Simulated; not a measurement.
# MgO: interstitial Li

What does interstitial Li do to the electrons of MgO (P6_3/mmc host)? The defect is relaxed in a supercell and its densities are compared with the perfect crystal's.

Program: an electronic-structure code. Level of theory: DFT PBE, scalar-relativistic, plane waves, PAW. These are calculated values, not measurements.

## 1. The structure to begin with

Symmetry: P6_3/mmc, No. 194, hexagonal system. The conventional cell has a = 3.486 Å, b = 3.486 Å, c = 4.178 Å, α = 90.00°, β = 90.00°, γ = 120.00°. Mg (site symmetry -6m2) is surrounded by 5 O at 2.01 to 2.09 Å. Around O (site symmetry -6m2) lie 5 Mg at 2.01 to 2.09 Å.

As a file:

```
Mg O
1.0
     5.22957   -3.01929   -4.17804
    -5.22957    3.01929   -4.17804
     5.22957    9.05787    4.17804
Mg O
24 24
Cartesian
  1.7432 1.0064 -5.2226
  1.7432 1.0064 -1.0445
  0.0000 4.0257 -5.2225
  0.0000 4.0257 -1.0445
  3.4864 4.0257 -1.0445
  3.4864 4.0257 -5.2226
  1.7432 7.0450 -1.0445
  6.9728 4.0257 -1.0445
  0.0000 10.0643 -1.0445
  5.2296 7.0450 -1.0445
  3.4864 -2.0129 -5.2226
  -1.7432 1.0064 -5.2226
  5.2296 -1.0064 -3.1335
  0.0000 2.0129 -3.1335
  3.4864 2.0129 -3.1335
  -1.7432 5.0321 -3.1335
  1.7432 5.0322 -3.1335
  1.7432 5.0322 1.0445
  5.2296 5.0322 1.0445
  5.2296 5.0322 -3.1335
  3.4864 8.0514 1.0445
  3.4864 8.0514 -3.1335
  -3.4864 2.0129 -3.1335
  1.7432 -1.0064 -3.1335
  -3.4864 4.0257 -3.1335
  1.7432 1.0064 -3.1335
  5.2296 1.0064 -3.1335
  0.0000 4.0257 -3.1335
  3.4864 4.0257 -3.1335
  3.4864 4.0257 1.0445
  1.7432 7.0450 -3.1335
  1.7432 7.0450 1.0445
  5.2296 7.0450 1.0445
  5.2296 7.0450 -3.1335
  -1.7432 1.0064 -3.1335
  3.4864 -2.0129 -3.1335
  0.0000 2.0129 -5.2226
  0.0000 2.0129 -1.0445
  3.4864 2.0129 -1.0445
  3.4864 2.0129 -5.2225
  1.7432 5.0322 -1.0445
  1.7432 5.0322 -5.2226
  0.0000 8.0514 -1.0445
  5.2296 5.0322 -1.0445
  8.7159 5.0321 -1.0445
  3.4864 8.0514 -1.0445
  1.7432 -1.0064 -5.2226
  -3.4864 2.0129 -5.2226
```

The runs take a perfect supercell of 48 atoms; the defect goes to fractional position (0.250, 0.250, 0.333).

## 2. The perfect supercell

input.yaml reads:

```yaml
crystal:
  lattice:
    - [5.229567, -3.019292, -4.178041]
    - [-5.229567, 3.019292, -4.178041]
    - [5.229567, 9.057875, 4.17804]
  atoms:
    - { symbol: Mg, position: [0.791667, 0.625001, 0.166667] }
    - { symbol: Mg, position: [0.291667, 0.125001, 0.166667] }
    - { symbol: Mg, position: [0.624999, 0.958333, 0.333333] }
    - { symbol: Mg, position: [0.124999, 0.458333, 0.333333] }
    - { symbol: Mg, position: [0.458333, 0.291667, 0.5] }
    - { symbol: Mg, position: [0.958333, 0.791667, 0.5] }
    - { symbol: Mg, position: [0.291667, 0.625001, 0.666667] }
    - { symbol: Mg, position: [0.791667, 0.125001, 0.666667] }
    - { symbol: Mg, position: [0.124999, 0.958333, 0.833333] }
    - { symbol: Mg, position: [0.624999, 0.458333, 0.833333] }
    - { symbol: Mg, position: [0.958333, 0.291667, 0.0] }
    - { symbol: Mg, position: [0.458333, 0.791667, 0.0] }
    - { symbol: Mg, position: [0.875001, 0.041667, 0.166667] }
    - { symbol: Mg, position: [0.375001, 0.541667, 0.166667] }
    - { symbol: Mg, position: [0.708333, 0.374999, 0.333333] }
    - { symbol: Mg, position: [0.208333, 0.874999, 0.333333] }
    - { symbol: Mg, position: [0.541667, 0.708333, 0.5] }
    - { symbol: Mg, position: [0.041667, 0.208333, 0.5] }
    - { symbol: Mg, position: [0.375001, 0.041667, 0.666667] }
    - { symbol: Mg, position: [0.875001, 0.541667, 0.666667] }
    - { symbol: Mg, position: [0.208333, 0.374999, 0.833333] }
    - { symbol: Mg, position: [0.708333, 0.874999, 0.833333] }
    - { symbol: Mg, position: [0.041667, 0.708333, 0.0] }
    - { symbol: Mg, position: [0.541667, 0.208333, 0.0] }
    - { symbol: O, position: [0.041667, 0.875001, 0.166667] }
    - { symbol: O, position: [0.541667, 0.375001, 0.166667] }
    - { symbol: O, position: [0.874999, 0.208333, 0.333333] }
    - { symbol: O, position: [0.374999, 0.708333, 0.333333] }
    - { symbol: O, position: [0.708333, 0.541667, 0.5] }
    - { symbol: O, position: [0.208333, 0.041667, 0.5] }
    - { symbol: O, position: [0.541667, 0.875001, 0.666667] }
    - { symbol: O, position: [0.041667, 0.375001, 0.666667] }
    - { symbol: O, position: [0.374999, 0.208333, 0.833333] }
    - { symbol: O, position: [0.874999, 0.708333, 0.833333] }
    - { symbol: O, position: [0.208333, 0.541667, 0.0] }
    - { symbol: O, position: [0.708333, 0.041667, 0.0] }
    - { symbol: O, position: [0.625001, 0.791667, 0.166667] }
    - { symbol: O, position: [0.125001, 0.291667, 0.166667] }
    - { symbol: O, position: [0.458333, 0.124999, 0.333333] }
    - { symbol: O, position: [0.958333, 0.624999, 0.333333] }
    - { symbol: O, position: [0.291667, 0.458333, 0.5] }
    - { symbol: O, position: [0.791667, 0.958333, 0.5] }
    - { symbol: O, position: [0.125001, 0.791667, 0.666667] }
    - { symbol: O, position: [0.625001, 0.291667, 0.666667] }
    - { symbol: O, position: [0.958333, 0.124999, 0.833333] }
    - { symbol: O, position: [0.458333, 0.624999, 0.833333] }
    - { symbol: O, position: [0.791667, 0.458333, 0.0] }
    - { symbol: O, position: [0.291667, 0.958333, 0.0] }
basis:
  ecutwfc: 420
  fft_grid_basis: typed
kpoints:
  mp_grid: { grid: [2, 2, 2] }
hamiltonian:
  xc: pbe
  pseudopotentials: { kind: paw }
scf:
  occupations: { method: gaussian, width: 0.05 }
output:
  forces: true
  stress: false
  eigenvalues: true
  bader: false
  write_density: true
  volumetric_format: npy
```

Command:

```bash
dft run input.yaml --threads 4 --pin off --max-ram 10240MiB --backend cpu --events-out ev --progress --plain --runs-dir out
```

The log of the run, cut to the lines that bear on the results:

```text
Warning: the atoms were moved onto the symmetric positions of the space group found under crystal.symmetry.tolerance 1.0e-5 (fractional; no operation is sought that the atoms, as they stand in a round, miss by more than twice it, and no atom is moved by as much as it), and the run uses [...]
Warning: RAYON_NUM_THREADS=4 ignored (pool sized by the plan → 4); use --threads N
[...]
Pseudopotentials: kind: paw
Pseudopotential: Mg, paw, valence charge 10, recommended cutoff 420 eV (normal), Mg.paw
Pseudopotential: O, paw, valence charge 6, recommended cutoff 420 eV (normal), O.paw
Functional definition: PBE
[...]
Crystal: 48 atoms, lattice volume = 527.756 Å³
Basis set: ecut = 420 eV, 10319 PW (Γ), exchange–correlation on 100×100×160 points (8 copies of the dense FFT grid, shifted against one another)
[...]
SCF iter   1: F=—  HF=-59857.404976 eV  |F-HF|=—  |Δ(HF+E_count)|=         —  Δρ=1.13e-3  dr2=2.96e-3  ethr=1.77e-3  ⟨swp⟩=6.0  Hψ=5023  notcnv=0  defer=27
[...]
SCF iter   6: F=-59857.407405 eV  HF=-59857.407405 eV  |F-HF|=1.15e-7  |Δ(HF+E_count)|=   1.94e-6  Δρ=3.79e-6  dr2=6.46e-8  ethr=2.60e-11  ⟨swp⟩=9.4  Hψ=4512  notcnv=0
[...]
SCF converged after 6 iterations
Free energy (F): -59857.407405 eV
[...]
E sigma→0 (E₀):  -59857.407405 eV
Fermi energy:    7.940187 eV
[...]
--- Forces (eV/Å), atoms counted from 1 ---
  atom   1  Mg    -0.00009326     0.00005384    -0.00000000
  atom   2  Mg    -0.00009326     0.00005384    -0.00000000
  atom   3  Mg    -0.00009326     0.00005384    -0.00000000
  atom   4  Mg    -0.00009326     0.00005384    -0.00000000
  atom   5  Mg    -0.00009326     0.00005384    -0.00000000
  atom   6  Mg    -0.00009326     0.00005384    -0.00000000
  atom   7  Mg    -0.00009326     0.00005384    -0.00000000
  atom   8  Mg    -0.00009326     0.00005384    -0.00000000
[...]
--- Band table (eV; the first three rows and the last of 5) ---
[...]
```

It took 7.8 s on 4 threads of Arm Neoverse V2, shared host; peak memory 2.4 GiB.

## 3. Relaxing the defect cell

Atoms within 3.2 Å of the site are nudged at random by about 0.03 Å, and the nearest get small starting moments, so that symmetry and spin can break.

input.yaml reads:

```yaml
crystal:
  lattice:
    - [5.229567, -3.019292, -4.178041]
    - [-5.229567, 3.019292, -4.178041]
    - [5.229567, 9.057875, 4.17804]
  atoms:
    - { symbol: Mg, position: [0.791667, 0.625001, 0.166667] }
    - { symbol: Mg, position: [0.293261756, 0.1214011036, 0.1686208518], spin: 0.5 }
    - { symbol: Mg, position: [0.624999, 0.958333, 0.333333] }
    - { symbol: Mg, position: [0.121731439, 0.457933494, 0.3368742449], spin: 0.5 }
    - { symbol: Mg, position: [0.457691933, 0.2959409422, 0.4987070122], spin: 0.5 }
    - { symbol: Mg, position: [0.958333, 0.791667, 0.5] }
    - { symbol: Mg, position: [0.291667, 0.625001, 0.666667] }
    - { symbol: Mg, position: [0.791667, 0.125001, 0.666667] }
    - { symbol: Mg, position: [0.124999, 0.958333, 0.833333] }
    - { symbol: Mg, position: [0.624999, 0.458333, 0.833333] }
    - { symbol: Mg, position: [0.958333, 0.291667, 0.0] }
    - { symbol: Mg, position: [0.458333, 0.791667, 0.0] }
    - { symbol: Mg, position: [0.8709872954, 0.0402402163, 0.169185314] }
    - { symbol: Mg, position: [0.3809391013, 0.5371527332, 0.168482943] }
    - { symbol: Mg, position: [0.7096266161, 0.3741120896, 0.3373088516] }
    - { symbol: Mg, position: [0.2072199163, 0.8759960411, 0.3335496843] }
    - { symbol: Mg, position: [0.5400494723, 0.7124537631, 0.4952080267] }
    - { symbol: Mg, position: [0.0424242311, 0.2077602138, 0.5039652425] }
    - { symbol: Mg, position: [0.375001, 0.041667, 0.666667] }
    - { symbol: Mg, position: [0.875001, 0.541667, 0.666667] }
    - { symbol: Mg, position: [0.208333, 0.374999, 0.833333] }
    - { symbol: Mg, position: [0.708333, 0.874999, 0.833333] }
    - { symbol: Mg, position: [0.041667, 0.708333, 0.0] }
    - { symbol: Mg, position: [0.541667, 0.208333, 0.0] }
    - { symbol: O, position: [0.0461624472, 0.8793522912, 0.1669979006] }
    - { symbol: O, position: [0.5413489382, 0.3875484942, 0.1684894] }
    - { symbol: O, position: [0.8796403738, 0.2094429077, 0.3328622981] }
    - { symbol: O, position: [0.3744717664, 0.7138940816, 0.3348333063] }
    - { symbol: O, position: [0.7051788669, 0.533225245, 0.4969639893] }
    - { symbol: O, position: [0.2062205544, 0.0369585168, 0.4970893481] }
    - { symbol: O, position: [0.541667, 0.875001, 0.666667] }
    - { symbol: O, position: [0.041667, 0.375001, 0.666667] }
    - { symbol: O, position: [0.374999, 0.208333, 0.833333] }
    - { symbol: O, position: [0.874999, 0.708333, 0.833333] }
    - { symbol: O, position: [0.208333, 0.541667, 0.0] }
    - { symbol: O, position: [0.708333, 0.041667, 0.0] }
    - { symbol: O, position: [0.625001, 0.791667, 0.166667] }
    - { symbol: O, position: [0.1252689263, 0.2914226343, 0.164093753], spin: 0.5 }
    - { symbol: O, position: [0.458267122, 0.1234435161, 0.3334941161], spin: 0.5 }
    - { symbol: O, position: [0.958333, 0.624999, 0.333333] }
    - { symbol: O, position: [0.2920702394, 0.4559309816, 0.5007653684], spin: 0.5 }
    - { symbol: O, position: [0.791667, 0.958333, 0.5] }
    - { symbol: O, position: [0.125001, 0.791667, 0.666667] }
    - { symbol: O, position: [0.625001, 0.291667, 0.666667] }
    - { symbol: O, position: [0.958333, 0.124999, 0.833333] }
    - { symbol: O, position: [0.458333, 0.624999, 0.833333] }
    - { symbol: O, position: [0.791667, 0.458333, 0.0] }
    - { symbol: O, position: [0.291667, 0.958333, 0.0] }
    - { symbol: Li, position: [0.2506306262, 0.257607108, 0.3323897498], spin: 0.5 }
magnetization:
  spin_polarized: true
basis:
  ecutwfc: 420
  fft_grid_basis: typed
kpoints:
  mp_grid: { grid: [2, 2, 2] }
hamiltonian:
  xc: pbe
  pseudopotentials: { kind: paw }
scf:
  occupations: { method: gaussian, width: 0.05 }
output:
  forces: true
  stress: false
  eigenvalues: false
  bader: false
  write_density: false
  volumetric_format: npy
  populations: true
relax:
  adjacent_minimum: "off"
  max_steps: 30
  f_tol: 0.05
```

Command:

```bash
dft run input.yaml --threads 4 --pin off --max-ram 10240MiB --backend cpu --events-out ev --progress --plain --runs-dir out
```

The log of the run:

```text
settings of this run that can trade accuracy for cost: output.eigenvalues: false. Do not mix this run's numbers with those of runs without the same settings; the input reference describes each key
Warning: RAYON_NUM_THREADS=4 ignored (pool sized by the plan → 4); use --threads N
Engine: dft, aarch64-unknown-linux-gnu
[... 3 set-up lines as earlier in the session ...]
Pseudopotential: Li, paw, valence charge 3, recommended cutoff 420 eV (normal), Li.paw
[... 1 set-up line as earlier in the session ...]
  parameter kappa = 0.804
  parameter beta = 0.06672455060314922
  exchange = pbe_x(kappa = kappa, mu = beta*pi^2/3)
  correlation = pbe_c(beta = beta)
Crystal: 49 atoms, lattice volume = 527.756 Å³
Basis set: ecut = 420 eV, 10319 PW (Γ), exchange–correlation on 100×100×160 points (8 copies of the dense FFT grid, shifted against one another)
Bands: 245, of which v1, the nominal top of the filled ones, is band 194 counted from 1 (193 counted from 0)
Symmetry: 1 space group operations
Space group: P1 (ITA 1), of the structure as read, at distance tolerance 8.1e-5 Å
Magnetic group: BNS 1.1 (UNI 1), of the structure as read, at distance tolerance 8.1e-5 Å
k-points: 8
Non-local potential: Mg, projectors of the file, l = 0: 3, l = 1: 2, l = 2: 1
Non-local potential: O, projectors of the file, l = 0: 2, l = 1: 2, l = 2: 1
Non-local potential: Li, projectors of the file, l = 0: 3, l = 1: 2, l = 2: 1
PAW form: soft (Blöchl's): semilocal exchange-correlation on the pseudo side does not see the compensation charge
PAW one-centre angular grid: Mg, 110 points (default); XC on 64 Gauss nodes
PAW one-centre angular grid: O, 110 points (default); XC on 64 Gauss nodes
PAW one-centre angular grid: Li, 110 points (default); XC on 64 Gauss nodes
Initial density: superposition of atomic densities (chi_scale 0.1, normalization cell, long waves kept (reshape's long-wave potential 0.21 eV rms))
Starting moments: Σ|m| = 3.5 μB on 7 of 49 sites
Initial wavefunctions: pseudopotential atomic-orbital guess
Functional: x = pbe(κ = 0.804, μ = 0.2195149727645171), c = pbe(β = 0.06672455060314922)
SCF iter   1: F=—  HF=-60061.743349 eV  |F-HF|=—  |Δ(HF+E_count)|=         —  Δρ=4.66e-2 (↑3.67e-2 ↓4.66e-2)  dr2=2.09e1  dr2_m=2.57e0  M=0.337 μB ∫|m|=0.516 μB  β_m=0.30  ethr=3.10e-3  ⟨swp⟩=5.6  Hψ=14415  notcnv=0  defer=349
preconditioner: auto → Kerker (q_TF=auto, 2.591 Å⁻¹)  [metal: Δε(μ)=0.050 eV  Ē_g=15.058 eV  σ=0.050 eV  W_gap=0.50  n_scr=150 (ndim 8)  ℏωp=22.3 eV  f_vac=0.000  D(μ)=4.27/eV (n_scr^D=18)]
spin=Collinear: Kerker preconditioning applied to the charge; magnetization (m = ρ↑ − ρ↓) channel mixes plain (no charge-response kernel on spin).
SCF iter   2: F=—  HF=-60059.787070 eV  |F-HF|=—  |Δ(HF+E_count)|=    1.96e0  Δρ=3.39e-2 (↑2.70e-2 ↓3.39e-2)  dr2=1.29e1  dr2_m=1.30e0  M=0.274 μB ∫|m|=0.439 μB  β_m=0.30  ethr=3.10e-3  ⟨swp⟩=2.0  Hψ=4609  notcnv=0  defer=721
preconditioner: auto → Resta (q_TF=auto, 2.591 Å⁻¹)  ε∞=3.2  [insulator: Δε(μ)=0.100 eV  Ē_g=15.150 eV  σ=0.050 eV  W_gap=0.84  n_scr=150 (ndim 8)  ℏωp=22.5 eV  f_vac=0.000  D(μ)=2.14/eV (n_scr^D=2)  ε∞_Penn≈3.2]
spin=Collinear: Resta preconditioning applied to the charge; magnetization (m = ρ↑ − ρ↓) channel mixes plain (no charge-response kernel on spin).
SCF iter   3: F=—  HF=-60057.700506 eV  |F-HF|=—  |Δ(HF+E_count)|=    2.09e0  Δρ=1.49e-2 (↑1.49e-2 ↓1.35e-2)  dr2=1.24e0  dr2_m=6.67e-1  M=0.250 μB ∫|m|=0.381 μB  β_m=0.30  ethr=3.10e-3  ⟨swp⟩=3.0  Hψ=8220  notcnv=0  defer=727
SCF iter   4: F=—  HF=-60057.455836 eV  |F-HF|=—  |Δ(HF+E_count)|=   2.45e-1  Δρ=9.99e-3 (↑9.99e-3 ↓8.58e-3)  dr2=1.96e-1  dr2_m=3.42e-1  M=0.247 μB ∫|m|=0.346 μB  β_m=0.30  ethr=3.21e-4  ⟨swp⟩=3.4  Hψ=6676  notcnv=0  defer=730
[... 118 lines left out ...]
    - { symbol: Mg, position: [0.881661564905788, 0.5476235127694573, 0.6701787928894621] }
    - { symbol: Mg, position: [0.21101123194433422, 0.3764388400207891, 0.8351045617160817] }
    - { symbol: Mg, position: [0.7093696504653508, 0.8747979397468917, 0.8318235416954074] }
    - { symbol: Mg, position: [0.043286637441446896, 0.7104752076572836, 0.001374071723919068] }
    - { symbol: Mg, position: [0.5449500041709501, 0.2109130666898898, -0.003241165106122698] }
    - { symbol: O, position: [0.04730277573895014, 0.8889797085286257, 0.1739311113933292] }
    - { symbol: O, position: [0.5446378876989969, 0.37499967209953156, 0.1648963190908584] }
    - { symbol: O, position: [0.8829898201273703, 0.2071523968171627, 0.3334632355300394] }
    - { symbol: O, position: [0.3787687277416199, 0.7092721452939224, 0.3334641265336844] }
    - { symbol: O, position: [0.7132076237445839, 0.5435723448931615, 0.5020428570262825] }
    - { symbol: O, position: [0.20683873877862974, 0.04851251773399441, 0.4930135182258344] }
    - { symbol: O, position: [0.5405331719129501, 0.8726185715269431, 0.6645337156426597] }
    - { symbol: O, position: [0.04495616517349521, 0.3808037582338848, 0.6707508573841212] }
    - { symbol: O, position: [0.37667592951779777, 0.20983547564282357, 0.8321919268270109] }
    - { symbol: O, position: [0.8779529267204103, 0.7111134833737289, 0.8347475439066608] }
    - { symbol: O, position: [0.20946397667910863, 0.5415484266530983, 0.002394986865433199] }
    - { symbol: O, position: [0.7076682244412041, 0.043516369265429844, -0.0038223201639324966] }
    - { symbol: O, position: [0.6233647470540412, 0.7940250080578899, 0.16537616413442713] }
    - { symbol: O, position: [0.13036023737133123, 0.2892062975231071, 0.17476264136390426] }
    - { symbol: O, position: [0.45220162948430365, 0.1314121587400841, 0.3334693490399563] }
    - { symbol: O, position: [0.9566507633197625, 0.6290803166975201, 0.33347011368397855] }
    - { symbol: O, position: [0.289062024101946, 0.44791535094627405, 0.4921666312339371] }
    - { symbol: O, position: [0.7914521141778947, 0.9621152212456349, 0.5015531462590258] }
    - { symbol: O, position: [0.12766378826593267, 0.7948721811948298, 0.6644270218792884] }
    - { symbol: O, position: [0.6299211530921414, 0.293118861366232, 0.6710067693891899] }
    - { symbol: O, position: [0.9607024709246024, 0.12664016402357078, 0.8347754165963728] }
    - { symbol: O, position: [0.4593897312171458, 0.6253292389539694, 0.8321525720863863] }
    - { symbol: O, position: [0.7967067118162862, 0.4639125711542379, 0.002512570353888008] }
    - { symbol: O, position: [0.2923824895630155, 0.9555774773627811, -0.0040692999163135235] }
    - { symbol: Li, position: [0.1716024739716153, 0.17186667786284263, 0.33346278494266257] }
--- Löwdin populations: 49 sites ---
  site symbol       q [e]    m [muB]
     0     Mg      8.4829     0.0000
     1     Mg      8.4733     0.0000
     2     Mg      8.4867     0.0000
     3     Mg      8.4749     0.0000
     4     Mg      8.4733     0.0000
     5     Mg      8.4829     0.0000
     6     Mg      8.4798     0.0000
     7     Mg      8.4784     0.0000
     8     Mg      8.4764     0.0000
     9     Mg      8.4764     0.0000
    10     Mg      8.4798     0.0000
    11     Mg      8.4784     0.0000
    12     Mg      8.4736     0.0000
    13     Mg      8.4827     0.0000
    14     Mg      8.4865     0.0000
    15     Mg      8.4751     0.0000
    16     Mg      8.4827     0.0000
    17     Mg      8.4736     0.0000
    18     Mg      8.4797     0.0000
    19     Mg      8.4783     0.0000
    20     Mg      8.4763     0.0000
    21     Mg      8.4763     0.0000
    22     Mg      8.4797     0.0000
    23     Mg      8.4783     0.0000
    24      O      7.3891     0.0000
    25      O      7.4083     0.0000
    26      O      7.3890     0.0000
    27      O      7.4102     0.0000
    28      O      7.4083     0.0000
    29      O      7.3891     0.0000
    30      O      7.4073     0.0000
    31      O      7.4096     0.0000
    32      O      7.4082     0.0000
    33      O      7.4082     0.0000
    34      O      7.4073     0.0000
    35      O      7.4096     0.0000
    36      O      7.4085     0.0000
    37      O      7.3892     0.0000
    38      O      7.3893     0.0000
    39      O      7.4106     0.0000
    40      O      7.3892     0.0000
    41      O      7.4085     0.0000
    42      O      7.4072     0.0000
    43      O      7.4097     0.0000
    44      O      7.4080     0.0000
    45      O      7.4080     0.0000
    46      O      7.4072     0.0000
    47      O      7.4097     0.0000
    48     Li      2.3436     0.0000
  spilling = 0.008995 (of n_electrons = 387.000000)
settings of this run that can trade accuracy for cost: output.eigenvalues: false. Do not mix this run's numbers with those of runs without the same settings; the input reference describes each key
```

It took 4.1 min on 4 threads of Arm Neoverse V2, shared host; peak memory 3.2 GiB.

```tsv
step	energy from step 1 (eV)	largest force component (eV/Å)
1	0.000	3.407
2	-1.132	2.039
3	-1.809	0.366
4	-1.882	0.112
5	-1.910	0.055
6	-1.914	0.008
```

(Continued in part 2 of 3.)
